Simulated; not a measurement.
**TiH+ (triplet): r2SCAN, PBE0 over a scan of the distance Ti1–H2, def2-TZVPP**

How well do these functionals follow the top wave-function level for TiH+ (triplet) over a scan of the distance Ti1–H2?

Computed with an electronic-structure code, Gaussian basis. Level: def2-TZVPP, all electrons in the functionals.

The runs, in order: r2SCAN, PBE0, at 1.323 Å; 1.522 Å; 1.694 Å; 1.899 Å; 2.086 Å; 2.290 Å; 2.746 Å; 3.188 Å; 3.760 Å; 4.484 Å; 5.793 Å (not every functional at every point).

48 further runs of the same task are left out: 30 for a known fault of the program, 18 that didn't finish. Runs told in other sessions of the task aren't counted.

**1. The system**

The geometry derives from a PBE0/def2-TZVP stationary point (not a proven minimum). One bond is set to the value named and the two fragments are kept rigid.

2 atoms, charge 1, spin multiplicity 3.

Atoms are counted from 1 here; the program's logs count them from 0.

Bond lengths: Ti1–H2 1.694 Å.

No dispersion term is added.

The geometry shown and the zero of energy belong to the point 1.694 Å. The yardstick, FCI, and other wave-function levels (R restricted, U unrestricted, valence and pair active spaces) come from earlier runs.

**2. r2SCAN, 1.323 Å**

Input file in.yaml:

```yaml
crystal:
  periodic: [false, false, false]
  atoms:
    - {symbol: Ti, position_ang: [0.000000, 0.000000, 0.000000]}
    - {symbol: H, position_ang: [0.000000, 0.000000, 1.323000]}
basis:
  gaussian: {orbitals: def2-TZVPP}
total_charge: 1
magnetization: {spin_polarized: true, initial_magnetization: 2}
hamiltonian: {xc: {name: r2SCAN}}
output: {forces: true}
```

The run is started by

```bash
$ dft run in.yaml --threads 1 --pin off --events-out ev --progress --plain --max-ram 2393MiB
```

Output:

```text
Functional definition: r2SCAN
  name "r2SCAN"
  cite "Furness, Kaplan, Ning, Perdew & Sun, J. Phys. Chem. Lett. 11, 8208 (2020) doi:10.1021/acs.jpclett.0c02405"
  cite "Furness, Kaplan, Ning, Perdew & Sun, J. Phys. Chem. Lett. 11, 9248 (2020) doi:10.1021/acs.jpclett.0c03077"
  parent r2scan
  parameter k0 = 0.174
  parameter k1 = 0.065
  parameter a1 = 4.9479
  exchange = r2scan_x(k0 = k0, k1 = k1, a1 = a1)
  correlation = r2scan_c
491 factors; their error is unknown
mean field evaluation 1: about -23112.0248 eV, gradient 4.6e1 eV
mean field evaluation 2: about -23098.4322 eV, gradient 7.0e1 eV
mean field evaluation 4: about -23118.8737 eV, gradient 6.1e0 eV
mean field evaluation 8: about -23119.0472 eV, gradient 3.8e-2 eV
mean field evaluation 16: about -23119.0444 eV, gradient 4.6e-5 eV
mean field evaluation 32: about -23119.3797 eV, gradient 6.9e-5 eV
mean field evaluation 64: about -23119.2021 eV, gradient 4.4e-2 eV
mean field evaluation 96: about -23119.2445 eV, gradient 2.6e-4 eV
mean field evaluation 128: about -23119.2166 eV, gradient 7.5e-1 eV
mean field evaluation 160: about -23118.7983 eV, gradient 1.1e0 eV
mean field -23119.37972968 eV, -849.6215341874 hartree, gradient 3.4e-6 eV, S^2 2.004337; 15 other end points of the search recorded, 0 dependent functions left out
the calculation of the forces begins
reference -23119.37974575 eV, -849.6215347779 hartree; 12, 10 occupied and 66, 68 virtual orbitals, 491 factors
Total energy: -23119.37974575 eV, -849.6215347779 hartree
Atom 0 at     0.000000     0.000000     0.000000 Å, force     0.000001     0.000000    -8.236676 eV/Å
Atom 1 at     0.000000     0.000000     1.323000 Å, force    -0.000001    -0.000000     8.236676 eV/Å
Dipole moment:     0.000020     0.000029    -0.532875 e Å
```

It took 57 s on 1 thread of Arm Neoverse V1, shared host.

From the report: ⟨S²⟩ of the determinant 2.004 (pure triplet: 2.00).

**3. r2SCAN, 1.522 Å**

Input file in.yaml:

```yaml
crystal:
  periodic: [false, false, false]
  atoms:
    - {symbol: Ti, position_ang: [0.000000, 0.000000, 0.000000]}
    - {symbol: H, position_ang: [0.000000, 0.000000, 1.522000]}
basis:
  gaussian: {orbitals: def2-TZVPP}
total_charge: 1
magnetization: {spin_polarized: true, initial_magnetization: 2}
hamiltonian: {xc: {name: r2SCAN}}
```

The command is unchanged.

Output, shortened:

```text
Functional definition: r2SCAN
  name "r2SCAN"
  cite "Furness, Kaplan, Ning, Perdew & Sun, J. Phys. Chem. Lett. 11, 8208 (2020) doi:10.1021/acs.jpclett.0c02405"
  cite "Furness, Kaplan, Ning, Perdew & Sun, J. Phys. Chem. Lett. 11, 9248 (2020) doi:10.1021/acs.jpclett.0c03077"
  parent r2scan
[...]
491 factors; their error is unknown
[...]
mean field -23120.39230614 eV, -849.6587456857 hartree, gradient 3.0e-6 eV, S^2 2.007994; 14 other end points of the search recorded, 0 dependent functions left out
reference -23120.39232120 eV, -849.6587462394 hartree; 12, 10 occupied and 66, 68 virtual orbitals, 491 factors
Total energy: -23120.39232120 eV, -849.6587462394 hartree
```

It took 50 s on 1 thread of Arm Neoverse V1, shared host.

From the report: ⟨S²⟩ of the determinant 2.008 (pure triplet: 2.00).

**4. r2SCAN, 1.694 Å**

Input file in.yaml:

```yaml
crystal:
  periodic: [false, false, false]
  atoms:
    - {symbol: Ti, position_ang: [0.000000, 0.000000, 0.000000]}
    - {symbol: H, position_ang: [0.000000, 0.000000, 1.694400]}
basis:
  gaussian: {orbitals: def2-TZVPP}
total_charge: 1
magnetization: {spin_polarized: true, initial_magnetization: 2}
hamiltonian: {xc: {name: r2SCAN}}
output: {forces: true}
```

Same command.

Output, shortened:

```text
Functional definition: r2SCAN
  name "r2SCAN"
  cite "Furness, Kaplan, Ning, Perdew & Sun, J. Phys. Chem. Lett. 11, 8208 (2020) doi:10.1021/acs.jpclett.0c02405"
  cite "Furness, Kaplan, Ning, Perdew & Sun, J. Phys. Chem. Lett. 11, 9248 (2020) doi:10.1021/acs.jpclett.0c03077"
  parent r2scan
[...]
491 factors; their error is unknown
[...]
mean field -23120.58522362 eV, -849.6658352725 hartree, gradient 4.4e-6 eV, S^2 2.014728; 15 other end points of the search recorded, 0 dependent functions left out
[...]
reference -23120.58523802 eV, -849.6658358018 hartree; 12, 10 occupied and 66, 68 virtual orbitals, 491 factors
Total energy: -23120.58523802 eV, -849.6658358018 hartree
Atom 0 at     0.000000     0.000000     0.000000 Å, force    -0.000001    -0.000000     0.053346 eV/Å
Atom 1 at     0.000000     0.000000     1.694400 Å, force     0.000001     0.000000    -0.053346 eV/Å
Dipole moment:     0.000021    -0.000012    -0.687027 e Å
```

It took 53 s on 1 thread of Arm Neoverse V1, shared host.

From the report: ⟨S²⟩ of the determinant 2.015 (pure triplet: 2.00).

**5. r2SCAN, 1.899 Å**

Input file in.yaml:

```yaml
crystal:
  periodic: [false, false, false]
  atoms:
    - {symbol: Ti, position_ang: [0.000000, 0.000000, 0.000000]}
    - {symbol: H, position_ang: [0.000000, 0.000000, 1.899000]}
basis:
  gaussian: {orbitals: def2-TZVPP}
total_charge: 1
magnetization: {spin_polarized: true, initial_magnetization: 2}
hamiltonian: {xc: {name: r2SCAN}}
```

Launched as before.

Output, shortened:

```text
Functional definition: r2SCAN
  name "r2SCAN"
  cite "Furness, Kaplan, Ning, Perdew & Sun, J. Phys. Chem. Lett. 11, 8208 (2020) doi:10.1021/acs.jpclett.0c02405"
  cite "Furness, Kaplan, Ning, Perdew & Sun, J. Phys. Chem. Lett. 11, 9248 (2020) doi:10.1021/acs.jpclett.0c03077"
  parent r2scan
[...]
491 factors; their error is unknown
[...]
mean field -23120.39602675 eV, -849.6588824157 hartree, gradient 2.6e-6 eV, S^2 2.035539; 15 other end points of the search recorded, 0 dependent functions left out
reference -23120.39604080 eV, -849.6588829321 hartree; 12, 10 occupied and 66, 68 virtual orbitals, 491 factors
Total energy: -23120.39604080 eV, -849.6588829321 hartree
```

Wall time 56 s (1 thread of Arm Neoverse V1, shared host).

From the report: ⟨S²⟩ of the determinant 2.036 (pure triplet: 2.00).

From 1.694 Å: +0.189 eV.

**6. r2SCAN, 2.086 Å**

in.yaml: that of step 5 with these lines changed.

```diff
@@ -4,3 +4,3 @@
     - {symbol: Ti, position_ang: [0.000000, 0.000000, 0.000000]}
-    - {symbol: H, position_ang: [0.000000, 0.000000, 1.899000]}
+    - {symbol: H, position_ang: [0.000000, 0.000000, 2.086000]}
 basis:
```

The command is unchanged.

Output, shortened:

```text
Functional definition: r2SCAN
  name "r2SCAN"
  cite "Furness, Kaplan, Ning, Perdew & Sun, J. Phys. Chem. Lett. 11, 8208 (2020) doi:10.1021/acs.jpclett.0c02405"
  cite "Furness, Kaplan, Ning, Perdew & Sun, J. Phys. Chem. Lett. 11, 9248 (2020) doi:10.1021/acs.jpclett.0c03077"
  parent r2scan
[...]
491 factors; their error is unknown
[...]
mean field -23120.04159886 eV, -849.6458574309 hartree, gradient 2.5e-6 eV, S^2 2.095412; 11 other end points of the search recorded, 0 dependent functions left out
reference -23120.04161344 eV, -849.6458579668 hartree; 12, 10 occupied and 66, 68 virtual orbitals, 491 factors
Total energy: -23120.04161344 eV, -849.6458579668 hartree
```

Wall time 56 s (1 thread of Arm Neoverse V1, shared host).

From the report: ⟨S²⟩ of the determinant 2.095 (pure triplet: 2.00).

From 1.694 Å: +0.544 eV.

**7. r2SCAN, 2.290 Å**

in.yaml: that of step 6 with these lines changed.

```diff
@@ -4,3 +4,3 @@
     - {symbol: Ti, position_ang: [0.000000, 0.000000, 0.000000]}
-    - {symbol: H, position_ang: [0.000000, 0.000000, 2.086000]}
+    - {symbol: H, position_ang: [0.000000, 0.000000, 2.290000]}
 basis:
```

Launched as before.

Output, shortened:

```text
Functional definition: r2SCAN
  name "r2SCAN"
  cite "Furness, Kaplan, Ning, Perdew & Sun, J. Phys. Chem. Lett. 11, 8208 (2020) doi:10.1021/acs.jpclett.0c02405"
  cite "Furness, Kaplan, Ning, Perdew & Sun, J. Phys. Chem. Lett. 11, 9248 (2020) doi:10.1021/acs.jpclett.0c03077"
  parent r2scan
[...]
491 factors; their error is unknown
[...]
mean field -23119.61556830 eV, -849.6302010966 hartree, gradient 2.9e-6 eV, S^2 2.256985; 6 other end points of the search recorded, 0 dependent functions left out
reference -23119.61558415 eV, -849.6302016794 hartree; 12, 10 occupied and 66, 68 virtual orbitals, 491 factors
Total energy: -23119.61558415 eV, -849.6302016794 hartree
```

It took 55 s on 1 thread of Arm Neoverse V1, shared host.

From the report: ⟨S²⟩ of the determinant 2.257 (pure triplet: 2.00).

From 1.694 Å: +0.970 eV.

**8. r2SCAN, 2.746 Å**

in.yaml: that of step 7 with these lines changed.

```diff
@@ -4,3 +4,3 @@
     - {symbol: Ti, position_ang: [0.000000, 0.000000, 0.000000]}
-    - {symbol: H, position_ang: [0.000000, 0.000000, 2.290000]}
+    - {symbol: H, position_ang: [0.000000, 0.000000, 2.746000]}
 basis:
```

Launched as before.

Output, shortened:

```text
Functional definition: r2SCAN
  name "r2SCAN"
  cite "Furness, Kaplan, Ning, Perdew & Sun, J. Phys. Chem. Lett. 11, 8208 (2020) doi:10.1021/acs.jpclett.0c02405"
  cite "Furness, Kaplan, Ning, Perdew & Sun, J. Phys. Chem. Lett. 11, 9248 (2020) doi:10.1021/acs.jpclett.0c03077"
  parent r2scan
[...]
491 factors; their error is unknown
[...]
mean field -23118.91775558 eV, -849.6045569522 hartree, gradient 4.5e-6 eV, S^2 2.654357; 42 other end points of the search recorded, 0 dependent functions left out
reference -23118.91777375 eV, -849.6045576199 hartree; 12, 10 occupied and 66, 68 virtual orbitals, 491 factors
Total energy: -23118.91777375 eV, -849.6045576199 hartree
```

Run time: 2.4 min. Hardware: 1 thread of Arm Neoverse V1, shared host.

From the report: ⟨S²⟩ of the determinant 2.654 (pure triplet: 2.00). The determinant of r2SCAN (⟨S²⟩ 2.65) is far from a pure spin state, so its energy mixes those of several spin states; that is harmless only where they are near-degenerate.

From 1.694 Å: +1.667 eV.

**9. r2SCAN, 3.188 Å**

Input file in.yaml:

```yaml
crystal:
  periodic: [false, false, false]
  atoms:
    - {symbol: Ti, position_ang: [0.000000, 0.000000, 0.000000]}
    - {symbol: H, position_ang: [0.000000, 0.000000, 3.188000]}
basis:
  gaussian: {orbitals: def2-TZVPP}
total_charge: 1
magnetization: {spin_polarized: true, initial_magnetization: 2}
hamiltonian: {xc: {name: r2SCAN}}
output: {forces: true}
```

The command is unchanged.

Output, shortened:

```text
Functional definition: r2SCAN
  name "r2SCAN"
  cite "Furness, Kaplan, Ning, Perdew & Sun, J. Phys. Chem. Lett. 11, 8208 (2020) doi:10.1021/acs.jpclett.0c02405"
  cite "Furness, Kaplan, Ning, Perdew & Sun, J. Phys. Chem. Lett. 11, 9248 (2020) doi:10.1021/acs.jpclett.0c03077"
  parent r2scan
[...]
491 factors; their error is unknown
[...]
mean field -23118.56127038 eV, -849.5914563630 hartree, gradient 1.0e-7 eV, S^2 2.840363; 25 other end points of the search recorded, 0 dependent functions left out
[...]
reference -23118.56128989 eV, -849.5914570798 hartree; 12, 10 occupied and 66, 68 virtual orbitals, 491 factors
Total energy: -23118.56128989 eV, -849.5914570798 hartree
Atom 0 at     0.000000     0.000000     0.000000 Å, force    -0.000000    -0.000000     0.565806 eV/Å
Atom 1 at     0.000000     0.000000     3.188000 Å, force     0.000000     0.000000    -0.565806 eV/Å
Dipole moment:     0.000011     0.000007    -0.296986 e Å
```

Wall time 1.7 min (1 thread of Arm Neoverse V1, shared host).

From the report: ⟨S²⟩ of the determinant 2.840 (pure triplet: 2.00). The determinant of r2SCAN (⟨S²⟩ 2.84) is far from a pure spin state, so its energy mixes those of several spin states; that is harmless only where they are near-degenerate.

From 1.694 Å: +2.024 eV.

**10. r2SCAN, 3.760 Å**

in.yaml: that of step 9 with these lines changed.

```diff
@@ -4,3 +4,3 @@
     - {symbol: Ti, position_ang: [0.000000, 0.000000, 0.000000]}
-    - {symbol: H, position_ang: [0.000000, 0.000000, 3.188000]}
+    - {symbol: H, position_ang: [0.000000, 0.000000, 3.760000]}
 basis:
```

The command is unchanged.

Output, shortened:

```text
Functional definition: r2SCAN
  name "r2SCAN"
  cite "Furness, Kaplan, Ning, Perdew & Sun, J. Phys. Chem. Lett. 11, 8208 (2020) doi:10.1021/acs.jpclett.0c02405"
  cite "Furness, Kaplan, Ning, Perdew & Sun, J. Phys. Chem. Lett. 11, 9248 (2020) doi:10.1021/acs.jpclett.0c03077"
  parent r2scan
[...]
491 factors; their error is unknown
[...]
mean field -23118.36464875 eV, -849.5842306513 hartree, gradient 7.4e-10 eV, S^2 2.968540; 37 other end points of the search recorded, 0 dependent functions left out
[...]
reference -23118.36466896 eV, -849.5842313938 hartree; 12, 10 occupied and 66, 68 virtual orbitals, 491 factors
Total energy: -23118.36466896 eV, -849.5842313938 hartree
Atom 0 at     0.000000     0.000000     0.000000 Å, force     0.000000     0.000000     0.161652 eV/Å
Atom 1 at     0.000000     0.000000     3.760000 Å, force    -0.000000    -0.000000    -0.161652 eV/Å
Dipole moment:    -0.001759     0.001025    -0.169901 e Å
```

It took 4.6 min on 1 thread of Arm Neoverse V1, shared host.

From the report: ⟨S²⟩ of the determinant 2.969 (pure triplet: 2.00). The determinant of r2SCAN (⟨S²⟩ 2.97) is far from a pure spin state, so its energy mixes those of several spin states; that is harmless only where they are near-degenerate.

From 1.694 Å: +2.221 eV.

**11. r2SCAN, 4.484 Å**

in.yaml: that of step 10 with these lines changed.

```diff
@@ -4,3 +4,3 @@
     - {symbol: Ti, position_ang: [0.000000, 0.000000, 0.000000]}
-    - {symbol: H, position_ang: [0.000000, 0.000000, 3.760000]}
+    - {symbol: H, position_ang: [0.000000, 0.000000, 4.484000]}
 basis:
```

Same command.

Output, shortened:

```text
Functional definition: r2SCAN
  name "r2SCAN"
  cite "Furness, Kaplan, Ning, Perdew & Sun, J. Phys. Chem. Lett. 11, 8208 (2020) doi:10.1021/acs.jpclett.0c02405"
  cite "Furness, Kaplan, Ning, Perdew & Sun, J. Phys. Chem. Lett. 11, 9248 (2020) doi:10.1021/acs.jpclett.0c03077"
  parent r2scan
[...]
491 factors; their error is unknown
[...]
mean field -23118.30412053 eV, -849.5820062803 hartree, gradient 8.9e-9 eV, S^2 2.997295; 34 other end points of the search recorded, 0 dependent functions left out
[...]
reference -23118.30414178 eV, -849.5820070611 hartree; 12, 10 occupied and 66, 68 virtual orbitals, 491 factors
Total energy: -23118.30414178 eV, -849.5820070611 hartree
Atom 0 at     0.000000     0.000000     0.000000 Å, force     0.000003    -0.000005     0.039235 eV/Å
Atom 1 at     0.000000     0.000000     4.484000 Å, force    -0.000003     0.000005    -0.039235 eV/Å
Dipole moment:    -0.000694    -0.000319    -0.171297 e Å
```

It took 7.2 min on 1 thread of Arm Neoverse V1, shared host.

From the report: ⟨S²⟩ of the determinant 2.997 (pure triplet: 2.00). The determinant of r2SCAN (⟨S²⟩ 3.00) is far from a pure spin state, so its energy mixes those of several spin states; that is harmless only where they are near-degenerate.

From 1.694 Å: +2.281 eV.

**12. PBE0, 1.323 Å**

Input file in.yaml:

```yaml
crystal:
  periodic: [false, false, false]
  atoms:
    - {symbol: Ti, position_ang: [0.000000, 0.000000, 0.000000]}
    - {symbol: H, position_ang: [0.000000, 0.000000, 1.323000]}
basis:
  gaussian: {orbitals: def2-TZVPP}
total_charge: 1
magnetization: {spin_polarized: true, initial_magnetization: 2}
hamiltonian: {xc: {name: PBE0}}
output: {forces: true, orbitals: {seedname: orbitals}}
```

Same command.

Output, shortened:

```text
Functional definition: PBE0
  name "PBE0"
  cite "Adamo & Barone, J. Chem. Phys. 110, 6158 (1999) doi:10.1063/1.478522"
  cite "Perdew, Burke & Ernzerhof, Phys. Rev. Lett. 77, 3865 (1996) doi:10.1103/PhysRevLett.77.3865"
  parent pbe
[...]
571 factors; their error is unknown
[...]
mean field -23114.87958588 eV, -849.4561569528 hartree, gradient 1.1e-5 eV, S^2 2.003656; 8 other end points of the search recorded, 0 dependent functions left out
[...]
reference -23114.87961653 eV, -849.4561580794 hartree; 12, 10 occupied and 66, 68 virtual orbitals, 571 factors
Total energy: -23114.87961653 eV, -849.4561580794 hartree
Atom 0 at     0.000000     0.000000     0.000000 Å, force    -0.000000    -0.000000    -8.271884 eV/Å
Atom 1 at     0.000000     0.000000     1.323000 Å, force     0.000000     0.000000     8.271884 eV/Å
Dipole moment:     0.000000    -0.000000    -0.541374 e Å
```

Run time: 11 s. Hardware: 1 thread of Arm Neoverse V1, shared host.

From the report: ⟨S²⟩ of the determinant 2.004 (pure triplet: 2.00).

Orbitals, density, ELF and potential are computed afterwards from the orbital file.

Frontier orbitals at PBE0/def2-TZVPP (alpha spin), with the share of their density that lies nearest to each atom:

```csv
orbital,energy (eV),lies on
HOMO-1,-12.02,Ti1 94 %; H2 6 %
HOMO,-12.02,Ti1 94 %; H2 6 %
LUMO,-8.39,Ti1 91 %; H2 9 %
```

ELF in a plane through or near 2 of the atoms.

Ten even steps from ' ' (0.00) to '@' (1.00):
```
                                                        
                                                        
                                                        
                              ..::::::..                
                            ....::====--....            
                          ....::++######++==..          
                ......--::::::--##@@@@@@%%##--..        
            ....--++**##**++--==%%@@@@@@@@@@**--        
            ..--**##**##%%**++**@@@@@@@@@@@@##++        
            ::--##++++--******##@@@@@@@@@@@@%%**        
            ::--##++++++******##@@@@@@@@@@@@%%**        
            ..--**%%**++##**==**@@@@@@@@@@@@##++        
            ::--++####**==--::==%%@@@@@@@@@@**--        
          ..::----==--::..  ..::##@@@@@@%%##--..        
        ....::::::....        ..==######++==..          
          ..::::..              ::--==--..              
          ..::::..              ..::::..                
                                                        
                                                        
                                                        
```
The map spans 6.5 Å across and 5.2 Å up, centred on the molecule. Atoms in the plane (x, y in Å): Ti1 (-0.7, 0.0), H2 (0.7, 0.0).

On the surface of density 0.002 e/bohr³ the electrostatic potential runs from 3.88 to 12.88 V.

The spin density lies nearest to Ti1 94 %; H2 6 %.

**13. PBE0, 1.522 Å**

Input file in.yaml:

```yaml
crystal:
  periodic: [false, false, false]
  atoms:
    - {symbol: Ti, position_ang: [0.000000, 0.000000, 0.000000]}
    - {symbol: H, position_ang: [0.000000, 0.000000, 1.522000]}
basis:
  gaussian: {orbitals: def2-TZVPP}
total_charge: 1
magnetization: {spin_polarized: true, initial_magnetization: 2}
hamiltonian: {xc: {name: PBE0}}
output: {orbitals: {seedname: orbitals}}
```

Launched as before.

Output:

```text
Functional definition: PBE0
  name "PBE0"
  cite "Adamo & Barone, J. Chem. Phys. 110, 6158 (1999) doi:10.1063/1.478522"
  cite "Perdew, Burke & Ernzerhof, Phys. Rev. Lett. 77, 3865 (1996) doi:10.1103/PhysRevLett.77.3865"
  parent pbe
  parameter a = 0.25
  parameter kappa = 0.804
  parameter beta = 0.06672455060314922
  exchange = (1 - a)*pbe_x(kappa = kappa, mu = beta*pi^2/3) + a*exact_x
  correlation = pbe_c(beta = beta)
571 factors; their error is unknown
mean field evaluation 1: about -23111.0838 eV, gradient 3.6e1 eV
mean field evaluation 2: about -23110.3914 eV, gradient 4.0e1 eV
mean field evaluation 4: about -23115.3875 eV, gradient 1.8e0 eV
mean field evaluation 8: about -23115.4073 eV, gradient 4.0e-2 eV
mean field evaluation 16: about -23115.5349 eV, gradient 3.1e-5 eV
mean field evaluation 32: about -23115.9036 eV, gradient 1.0e-5 eV
mean field -23115.90362152 eV, -849.4937895688 hartree, gradient 1.0e-5 eV, S^2 2.006536; 6 other end points of the search recorded, 0 dependent functions left out
reference -23115.90365028 eV, -849.4937906255 hartree; 12, 10 occupied and 66, 68 virtual orbitals, 571 factors
Total energy: -23115.90365028 eV, -849.4937906255 hartree
```

It took 10 s on 1 thread of Arm Neoverse V1, shared host.

From the report: ⟨S²⟩ of the determinant 2.007 (pure triplet: 2.00).

**14. PBE0, 1.694 Å**

Input file in.yaml:

```yaml
crystal:
  periodic: [false, false, false]
  atoms:
    - {symbol: Ti, position_ang: [0.000000, 0.000000, 0.000000]}
    - {symbol: H, position_ang: [0.000000, 0.000000, 1.694400]}
basis:
  gaussian: {orbitals: def2-TZVPP}
total_charge: 1
magnetization: {spin_polarized: true, initial_magnetization: 2}
hamiltonian: {xc: {name: PBE0}}
output: {forces: true, orbitals: {seedname: orbitals}}
```

Same command.

Output, shortened:

```text
Functional definition: PBE0
  name "PBE0"
  cite "Adamo & Barone, J. Chem. Phys. 110, 6158 (1999) doi:10.1063/1.478522"
  cite "Perdew, Burke & Ernzerhof, Phys. Rev. Lett. 77, 3865 (1996) doi:10.1103/PhysRevLett.77.3865"
  parent pbe
[...]
571 factors; their error is unknown
[...]
mean field -23116.10622300 eV, -849.5012350358 hartree, gradient 4.1e-6 eV, S^2 2.010879; 6 other end points of the search recorded, 0 dependent functions left out
[...]
reference -23116.10625042 eV, -849.5012360433 hartree; 12, 10 occupied and 66, 68 virtual orbitals, 571 factors
Total energy: -23116.10625042 eV, -849.5012360433 hartree
Atom 0 at     0.000000     0.000000     0.000000 Å, force    -0.000000    -0.000000     0.009405 eV/Å
Atom 1 at     0.000000     0.000000     1.694400 Å, force     0.000000     0.000000    -0.009405 eV/Å
Dipole moment:    -0.000000     0.000000    -0.708636 e Å
```

It took 11 s on 1 thread of Arm Neoverse V1, shared host.

From the report: ⟨S²⟩ of the determinant 2.011 (pure triplet: 2.00).

[end of part 1 of 2]
